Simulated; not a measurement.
# SnPbSe2: a listed cell, distorted in several ways

How do energy, forces, pressure and gap of SnPbSe2 change under further strains and shifts, swapped elements, distortions that keep the symmetry, other functionals? Each case is one self-consistent run.

Computed with an electronic-structure code (DFT PBEsol, scalar-relativistic, plane waves, PAW, unless a step's input says otherwise).

## (1) The system as given

The structure is trigonal, space group R-3m (No. 166). The conventional cell has a = 4.315 Å, b = 4.315 Å, c = 21.134 Å, α = 90.00°, β = 90.00°, γ = 120.00°. Around Sn (site symmetry -3m) lie 6 Se at 3.02 Å. Around Pb (site symmetry -3m) lie 6 Se at 3.08 Å. Se (site symmetry 3m) is surrounded by 3 Sn at 3.02 Å and 3 Pb at 3.08 Å.

As a file:

```xyz
4
Lattice="2.1573 1.2455 7.0447 -2.1573 1.2455 7.0447 0.0000 -2.4910 7.0447" Properties=species:S:1:pos:R:3 pbc="T T T"
Sn    0.0000    0.0000   10.5671
Pb    0.0000    0.0000    0.0000
Se    0.0000    0.0000   15.9047
Se    0.0000    0.0000    5.2294
```

The structure comes from the Materials Project (structure only).

## (2) A change within the space group

The change: strain xx, yy, zz, yz, xz, xy = -3.5, -3.5, +2.5, +0.0, +0.0, +0.0 %; atoms moved by 0.03 Å root mean square, at most 0.04 Å.

input.yaml

```yaml
crystal:
  lattice:
    - [2.0820646694, 1.2020805974, 7.2216818287]
    - [-2.0820646694, 1.2020805974, 7.2216818287]
    - [0.0, -2.4041611948, 7.2216818287]
  atoms:
    - { symbol: Sn, position: [0.5, 0.5, 0.5] }
    - { symbol: Pb, position: [0.0, 0.0, 0.0] }
    - { symbol: Se, position: [0.7545672806, 0.7545672806, 0.7545672806] }
    - { symbol: Se, position: [0.2454327194, 0.2454327194, 0.2454327194] }
basis:
  ecutwfc: 420
kpoints:
  mp_grid: { grid: [12, 12, 12] }
hamiltonian:
  xc: pbesol
scf:
  occupations: { method: gaussian, width: 0.1 }
output:
  forces: true
  stress: true
  eigenvalues: true
```

The run is started by

```bash
dft run input.yaml --threads 1 --pin off --max-ram 1331MiB --backend cpu --events-out ev --progress --plain --runs-dir out
```

The log of the run, shortened:

```text
Warning: RAYON_NUM_THREADS=1 ignored (pool sized by the plan → 1); use --threads N
[...]
Pseudopotentials: kind: paw
Pseudopotential: Sn, paw, valence charge 14, recommended cutoff 420 eV (normal), Sn.paw
Pseudopotential: Pb, paw, valence charge 14, recommended cutoff 420 eV (normal), Pb.paw
Pseudopotential: Se, paw, valence charge 16, recommended cutoff 420 eV (normal), Se.paw
Functional definition: PBEsol
[...]
Crystal: 4 atoms, lattice volume = 108.447 Å³
Basis set: ecut = 420 eV, 2101 PW (Γ), FFT grids on a1−a3, a2−a3, a3, exchange–correlation on 60×60×108 points (8 copies of the dense FFT grid, shifted against one another)
Bands: 36, of which v1, the nominal top of the filled ones, is band 30 counted from 1 (29 counted from 0)
Symmetry: 12 space group operations
Space group: R-3m (ITA 166), of the structure as read, at distance tolerance 4.8e-5 Å
k-points: 189 of 1728
[...]
SCF iter   1: F=—  HF=-28555.018676 eV  |F-HF|=—  |Δ(HF+E_count)|=         —  Δρ=2.55e-3  dr2=1.19e-2  ethr=1.77e-3  ⟨swp⟩=7.7  Hψ=28413  notcnv=0
[...]
SCF iter   8: F=-28555.012524 eV  HF=-28555.012524 eV  |F-HF|=1.17e-9  |Δ(HF+E_count)|=   1.16e-8  Δρ=2.64e-6  dr2=1.35e-8  ethr=1.67e-10  ⟨swp⟩=8.8  Hψ=28985  notcnv=0
[...]
SCF converged after 8 iterations
Free energy (F): -28555.012524 eV
[...]
E sigma→0 (E₀):  -28555.011910 eV
Entropy (-TS):   -0.001228 eV (-0.307 meV/atom)
Fermi energy:    9.502823 eV
[...]
--- Forces (eV/Å), atoms counted from 1 ---
  atom   1  Sn     0.00000000     0.00000000     0.00000000
  atom   2  Pb     0.00000000     0.00000000     0.00000000
  atom   3  Se     0.00000000     0.00000000    -0.21531418
  atom   4  Se     0.00000000    -0.00000000     0.21531418
[...]
--- Stress (GPa, compression-positive) ---
        1.108661       0.000000       0.000000
        0.000000       1.108661       0.000000
        0.000000       0.000000      -1.033990
  P = ⅓ Tr σ = 0.3944 GPa (3.944 kbar)
--- Band table (eV; the first three rows and the last of 189) ---
[...]
```

Run time: 24 s. Hardware: 1 thread of an x86-64 CPU, shared host; peak memory 0.88 GiB.

## (3) Functional and cell changed: LDA

Against the listed cell: strain xx, yy, zz, yz, xz, xy = -3.2, -3.2, -4.7, +0.0, +0.0, +0.0 %; atoms moved by 0.06 Å root mean square, at most 0.08 Å.

input.yaml

```yaml
crystal:
  lattice:
    - [2.0876521068, 1.2053065059, 6.7115737621]
    - [-2.0876521068, 1.2053065059, 6.7115737621]
    - [0.0, -2.4106130116, 6.7115737621]
  atoms:
    - { symbol: Sn, position: [0.5, 0.5, 0.5] }
    - { symbol: Pb, position: [0.0, 0.0, 0.0] }
    - { symbol: Se, position: [0.7565747612, 0.7565747612, 0.7565747612] }
    - { symbol: Se, position: [0.2434252388, 0.2434252388, 0.2434252388] }
basis:
  ecutwfc: 420
kpoints:
  mp_grid: { grid: [12, 12, 12] }
hamiltonian:
  xc: lda
scf:
  occupations: { method: gaussian, width: 0.1 }
output:
  forces: true
  stress: true
  eigenvalues: true
  populations: true
```

The run is started by

```bash
dft run input.yaml --threads 1 --pin off --max-ram 1331MiB --backend cpu --events-out ev --progress --plain --runs-dir out
```

The log of the run, shortened:

```text
Warning: RAYON_NUM_THREADS=1 ignored (pool sized by the plan → 1); use --threads N
[...]
Pseudopotentials: kind: paw
Pseudopotential: Sn, paw, valence charge 14, recommended cutoff 420 eV (normal), Sn.paw
Pseudopotential: Pb, paw, valence charge 14, recommended cutoff 420 eV (normal), Pb.paw
Pseudopotential: Se, paw, valence charge 16, recommended cutoff 420 eV (normal), Se.paw
Functional definition: SPW92
[...]
Crystal: 4 atoms, lattice volume = 101.328 Å³
Basis set: ecut = 420 eV, 1961 PW (Γ), FFT grids on a1−a3, a2−a3, a3
Bands: 36, of which v1, the nominal top of the filled ones, is band 30 counted from 1 (29 counted from 0)
Symmetry: 12 space group operations
Space group: R-3m (ITA 166), of the structure as read, at distance tolerance 4.7e-5 Å
k-points: 189 of 1728
[...]
SCF converged after 7 iterations
Free energy (F): -28250.201099 eV
[...]
E sigma→0 (E₀):  -28250.200918 eV
Entropy (-TS):   -0.000362 eV (-0.091 meV/atom)
Fermi energy:    10.450899 eV
[...]
--- Forces (eV/Å), atoms counted from 1 ---
  atom   1  Sn    -0.00000000     0.00000000     0.00000000
  atom   2  Pb     0.00000000     0.00000000    -0.00000000
  atom   3  Se     0.00000000    -0.00000000    -0.51132603
  atom   4  Se     0.00000000     0.00000000     0.51132603
[...]
--- Stress (GPa, compression-positive) ---
        2.981513       0.000000      -0.000000
        0.000000       2.981513       0.000000
        0.000000       0.000000       3.538015
  P = ⅓ Tr σ = 3.1670 GPa (31.670 kbar)
--- Band table (eV; the first three rows and the last of 189) ---
[...]
--- Löwdin populations: 4 sites ---
  site symbol       q [e]
     0     Sn     13.6620
     1     Pb     13.6795
     2     Se     16.2640
     3     Se     16.2640
  spilling = 0.002173 (of n_electrons = 60.000000)
```

Run time: 32 s. Hardware: 1 thread of an x86-64 CPU, shared host; peak memory 0.81 GiB.

By site:

```csv
atom,Löwdin electrons
Sn1,13.66
Pb2,13.68
Se3,16.26
Se4,16.26
```

## (4) A distortion of lower symmetry

Against the listed cell: strain xx, yy, zz, yz, xz, xy = +3.1, +3.1, +6.1, +0.0, +0.0, +0.0 %; atoms moved by 0.03 Å root mean square, at most 0.04 Å.

input.yaml

```yaml
crystal:
  lattice:
    - [2.2242099375, 1.2841482062, 7.4745167757]
    - [-2.2242099375, 1.2841482062, 7.4745167757]
    - [0.0, -2.5682964123, 7.4745167757]
  atoms:
    - { symbol: Sn, position: [0.4988318013, 0.4988318013, 0.4988318013] }
    - { symbol: Pb, position: [0.0020832836, 0.0020832836, 0.0020832836] }
    - { symbol: Se, position: [0.7530862564, 0.7530862564, 0.7530862564] }
    - { symbol: Se, position: [0.2459986587, 0.2459986587, 0.2459986587] }
basis:
  ecutwfc: 420
kpoints:
  mp_grid: { grid: [9, 9, 9] }
hamiltonian:
  xc: pbesol
scf:
  occupations: { method: gaussian, width: 0.1 }
output:
  forces: true
  stress: true
  eigenvalues: true
```

The run is started by

```bash
dft run input.yaml --threads 1 --pin off --max-ram 1331MiB --backend cpu --events-out ev --progress --plain --runs-dir out
```

The log of the run, shortened:

```text
Warning: RAYON_NUM_THREADS=1 ignored (pool sized by the plan → 1); use --threads N
[...]
Pseudopotentials: kind: paw
Pseudopotential: Sn, paw, valence charge 14, recommended cutoff 420 eV (normal), Sn.paw
Pseudopotential: Pb, paw, valence charge 14, recommended cutoff 420 eV (normal), Pb.paw
Pseudopotential: Se, paw, valence charge 16, recommended cutoff 420 eV (normal), Se.paw
Functional definition: PBEsol
[...]
Crystal: 4 atoms, lattice volume = 128.093 Å³
Basis set: ecut = 420 eV, 2533 PW (Γ), FFT grids on a1−a3, a2−a3, a3, exchange–correlation on 60×60×108 points (8 copies of the dense FFT grid, shifted against one another)
Bands: 36, of which v1, the nominal top of the filled ones, is band 30 counted from 1 (29 counted from 0)
Symmetry: 6 space group operations
Space group: R3m (ITA 160), of the structure as read, at distance tolerance 5.0e-5 Å
k-points: 85 of 729 (time reversal used)
[...]
SCF iter   1: F=—  HF=-28554.637800 eV  |F-HF|=—  |Δ(HF+E_count)|=         —  Δρ=2.36e-3  dr2=1.55e-2  ethr=1.77e-3  ⟨swp⟩=7.5  Hψ=12549  notcnv=0
[...]
SCF iter   7: F=-28554.631170 eV  HF=-28554.631170 eV  |F-HF|=8.51e-9  |Δ(HF+E_count)|=   1.75e-7  Δρ=5.59e-6  dr2=7.47e-8  ethr=1.67e-10  ⟨swp⟩=7.2  Hψ=13045  notcnv=0
[...]
SCF converged after 7 iterations
Free energy (F): -28554.631170 eV
[...]
E sigma→0 (E₀):  -28554.631146 eV
Entropy (-TS):   -0.000049 eV (-0.012 meV/atom)
Fermi energy:    7.186559 eV
[...]
--- Forces (eV/Å), atoms counted from 1 ---
  atom   1  Sn     0.00000000     0.00000000     0.22207187
  atom   2  Pb     0.00000000    -0.00000000    -0.14011038
  atom   3  Se     0.00000000    -0.00000000    -0.13752455
  atom   4  Se     0.00000000     0.00000000     0.05550101
[...]
--- Stress (GPa, compression-positive) ---
       -5.691054       0.000000       0.000000
        0.000000      -5.691054      -0.000000
        0.000000      -0.000000      -6.777832
  P = ⅓ Tr σ = -6.0533 GPa (-60.533 kbar)
--- Band table (eV; the first three rows and the last of 85) ---
[...]
```

Run time: 28 s. Hardware: 1 thread of an x86-64 CPU, shared host; peak memory 0.67 GiB.

Sizes of the forces (eV/Å): Sn1 0.22, Pb2 0.14, Se3 0.14, Se4 0.06.

## (5) A distortion that keeps the symmetry

Against the listed cell: strain xx, yy, zz, yz, xz, xy = -0.3, -0.3, +5.7, +0.0, +0.0, +0.0 %; atoms moved by 0.03 Å root mean square, at most 0.04 Å.

input.yaml

```yaml
crystal:
  lattice:
    - [2.1511417901, 1.2419622917, 7.4472537151]
    - [-2.1511417901, 1.2419622917, 7.4472537151]
    - [0.0, -2.4839245832, 7.4472537151]
  atoms:
    - { symbol: Sn, position: [0.5, 0.5, 0.5] }
    - { symbol: Pb, position: [0.0, 0.0, 0.0] }
    - { symbol: Se, position: [0.7505523194, 0.7505523194, 0.7505523194] }
    - { symbol: Se, position: [0.2494476806, 0.2494476806, 0.2494476806] }
basis:
  ecutwfc: 420
kpoints:
  mp_grid: { grid: [12, 12, 12] }
hamiltonian:
  xc: pbesol
scf:
  occupations: { method: gaussian, width: 0.1 }
output:
  forces: true
  stress: true
  eigenvalues: true
```

The run is started by

```bash
dft run input.yaml --threads 1 --pin off --max-ram 1331MiB --backend cpu --events-out ev --progress --plain --runs-dir out
```

The log of the run, shortened:

```text
Warning: RAYON_NUM_THREADS=1 ignored (pool sized by the plan → 1); use --threads N
[...]
Pseudopotentials: kind: paw
Pseudopotential: Sn, paw, valence charge 14, recommended cutoff 420 eV (normal), Sn.paw
Pseudopotential: Pb, paw, valence charge 14, recommended cutoff 420 eV (normal), Pb.paw
Pseudopotential: Se, paw, valence charge 16, recommended cutoff 420 eV (normal), Se.paw
Functional definition: PBEsol
[...]
Crystal: 4 atoms, lattice volume = 119.378 Å³
Basis set: ecut = 420 eV, 2299 PW (Γ), FFT grids on a1−a3, a2−a3, a3, exchange–correlation on 60×60×108 points (8 copies of the dense FFT grid, shifted against one another)
Bands: 36, of which v1, the nominal top of the filled ones, is band 30 counted from 1 (29 counted from 0)
Symmetry: 12 space group operations
Space group: R-3m (ITA 166), of the structure as read, at distance tolerance 4.9e-5 Å
k-points: 189 of 1728
[...]
SCF iter   1: F=—  HF=-28554.886461 eV  |F-HF|=—  |Δ(HF+E_count)|=         —  Δρ=2.36e-3  dr2=1.19e-2  ethr=1.77e-3  ⟨swp⟩=7.4  Hψ=27930  notcnv=0
[...]
SCF iter   8: F=-28554.880465 eV  HF=-28554.880465 eV  |F-HF|=2.11e-9  |Δ(HF+E_count)|=   3.56e-8  Δρ=1.77e-6  dr2=4.04e-9  ethr=1.67e-10  ⟨swp⟩=8.6  Hψ=27656  notcnv=0
[...]
SCF converged after 8 iterations
Free energy (F): -28554.880465 eV
[...]
E sigma→0 (E₀):  -28554.880288 eV
Entropy (-TS):   -0.000353 eV (-0.088 meV/atom)
Fermi energy:    8.040083 eV
[...]
--- Forces (eV/Å), atoms counted from 1 ---
  atom   1  Sn    -0.00000000    -0.00000000     0.00000000
  atom   2  Pb    -0.00000000     0.00000000    -0.00000000
  atom   3  Se    -0.00000000     0.00000000     0.20381741
  atom   4  Se     0.00000000    -0.00000000    -0.20381741
[...]
--- Stress (GPa, compression-positive) ---
       -3.115897       0.000000       0.000000
        0.000000      -3.115897      -0.000000
        0.000000      -0.000000      -5.413911
  P = ⅓ Tr σ = -3.8819 GPa (-38.819 kbar)
--- Band table (eV; the first three rows and the last of 189) ---
[...]
```

Wall time 28 s (1 thread of an x86-64 CPU, shared host); peak memory 0.92 GiB.

## (6) One element swapped, cell strained: Sn → Ge, first probe

What differs from the listed cell: Ge takes all sites of Sn, and lengths are scaled by 0.978 as a first guess of the size; strain xx, yy, zz, yz, xz, xy = -2.3, -2.3, -3.8, +0.0, +0.0, +0.0 %; atoms moved by 0.06 Å root mean square, at most 0.08 Å.

input.yaml

```yaml
crystal:
  lattice:
    - [2.0627073458, 1.1909046414, 6.6324110124]
    - [-2.0627073458, 1.1909046414, 6.6324110124]
    - [0.0, -2.3818092827, 6.6324110124]
  atoms:
    - { symbol: Ge, position: [0.5, 0.5, 0.5] }
    - { symbol: Pb, position: [0.0, 0.0, 0.0] }
    - { symbol: Se, position: [0.7565747612, 0.7565747612, 0.7565747612] }
    - { symbol: Se, position: [0.2434252388, 0.2434252388, 0.2434252388] }
basis:
  ecutwfc: 420
kpoints:
  mp_grid: { grid: [6, 6, 6] }
hamiltonian:
  xc: pbesol
scf:
  occupations: { method: gaussian, width: 0.1 }
output:
  forces: true
  stress: true
  eigenvalues: true
```

The run is started by

```bash
dft run input.yaml --threads 1 --pin off --max-ram 1331MiB --backend cpu --events-out ev --progress --plain --runs-dir out
```

The log of the run, shortened:

```text
[...]
SCF converged after 7 iterations
Free energy (F): -26858.291171 eV
[...]
E sigma→0 (E₀):  -26858.290526 eV
Entropy (-TS):   -0.001291 eV (-0.323 meV/atom)
Fermi energy:    9.820788 eV
[...]
--- Forces (eV/Å), atoms counted from 1 ---
  atom   1  Ge     0.00000000    -0.00000000    -0.00000000
  atom   2  Pb    -0.00000000     0.00000000    -0.00000000
  atom   3  Se    -0.00000000     0.00000000     0.33705524
  atom   4  Se     0.00000000    -0.00000000    -0.33705524
[...]
--- Stress (GPa, compression-positive) ---
        0.644977       0.000000       0.000000
        0.000000       0.644977       0.000000
        0.000000       0.000000       1.707256
  P = ⅓ Tr σ = 0.9991 GPa (9.991 kbar)
--- Band table (eV; the first three rows and the last of 32) ---
[...]
```

Wall time 4.5 s (1 thread of an x86-64 CPU, shared host); peak memory 0.56 GiB.

## (7) Substitution of an element, cell strained: Sn → Ge

Edit input.yaml of step 6 so:

```diff
@@ -13,3 +13,3 @@
 kpoints:
-  mp_grid: { grid: [6, 6, 6] }
+  mp_grid: { grid: [12, 12, 12] }
 hamiltonian:
@@ -22 +22,2 @@
   eigenvalues: true
+  populations: true
```

The run is started by

```bash
dft run input.yaml --threads 1 --pin off --max-ram 1331MiB --backend cpu --events-out ev --progress --plain --runs-dir out
```

The log of the run, shortened:

```text
Warning: RAYON_NUM_THREADS=1 ignored (pool sized by the plan → 1); use --threads N
[...]
Pseudopotentials: kind: paw
Pseudopotential: Ge, paw, valence charge 14, recommended cutoff 420 eV (normal), Ge.paw
Pseudopotential: Pb, paw, valence charge 14, recommended cutoff 420 eV (normal), Pb.paw
Pseudopotential: Se, paw, valence charge 16, recommended cutoff 420 eV (normal), Se.paw
Functional definition: PBEsol
[...]
Crystal: 4 atoms, lattice volume = 97.755 Å³
Basis set: ecut = 420 eV, 1901 PW (Γ), FFT grids on a1−a3, a2−a3, a3, exchange–correlation on 60×60×96 points (8 copies of the dense FFT grid, shifted against one another)
Bands: 36, of which v1, the nominal top of the filled ones, is band 30 counted from 1 (29 counted from 0)
Symmetry: 12 space group operations
Space group: R-3m (ITA 166), of the structure as read, at distance tolerance 4.6e-5 Å
k-points: 189 of 1728
[...]
SCF converged after 7 iterations
Free energy (F): -26858.279987 eV
[...]
E sigma→0 (E₀):  -26858.279897 eV
Entropy (-TS):   -0.000180 eV (-0.045 meV/atom)
Fermi energy:    9.821621 eV
[...]
--- Forces (eV/Å), atoms counted from 1 ---
  atom   1  Ge     0.00000000    -0.00000000     0.00000000
  atom   2  Pb    -0.00000000     0.00000000    -0.00000000
  atom   3  Se    -0.00000000     0.00000000     0.33935332
  atom   4  Se     0.00000000    -0.00000000    -0.33935332
[...]
--- Stress (GPa, compression-positive) ---
        0.764063       0.000000       0.000000
        0.000000       0.764063       0.000000
        0.000000       0.000000       1.957644
  P = ⅓ Tr σ = 1.1619 GPa (11.619 kbar)
--- Band table (eV; the first three rows and the last of 189) ---
[...]
--- Löwdin populations: 4 sites ---
  site symbol       q [e]
     0     Ge     13.8213
     1     Pb     13.6237
     2     Se     16.2166
     3     Se     16.2166
  spilling = 0.002030 (of n_electrons = 60.000000)
```

Wall time 28 s (1 thread of an x86-64 CPU, shared host); peak memory 0.82 GiB.

Site by site:

```csv
atom,Löwdin electrons
Ge1,13.82
Pb2,13.62
Se3,16.22
Se4,16.22
```

## (8) Results

```
step                                                case  energy (meV/atom)  pressure (GPa)  largest force (eV/Å)  gap on the mesh (eV)
   2                     a change within the space group               +0.0             0.4                  0.22                  0.00
   3                    functional and cell changed: LDA                n/a             3.2                  0.51                  0.20
   4                      a distortion of lower symmetry             +95.2*            -6.1                  0.22                  0.25
   5                a distortion that keeps the symmetry              +32.9            -3.9                  0.20                  0.00
   7  substitution of an element, cell strained: Sn → Ge                n/a             1.2                  0.34                  0.00
```

Energies are counted from step 2, with the smearing taken to zero; a star marks another k mesh, which can shift energies by itself, so starred rows don't rank against the others. Other atoms or functionals have another zero of energy (n/a). A gap of 0.00 means none on the mesh at this level.

In words: Among the distorted cells of the listed formula and level the largest force, 0.22 eV/Å, acts on Sn1 in step 4. Among the distorted cells of the listed formula and level the gap runs from none (metal) to 0.25 eV. Spin-orbit coupling is left out, which matters for the bands of Pb.
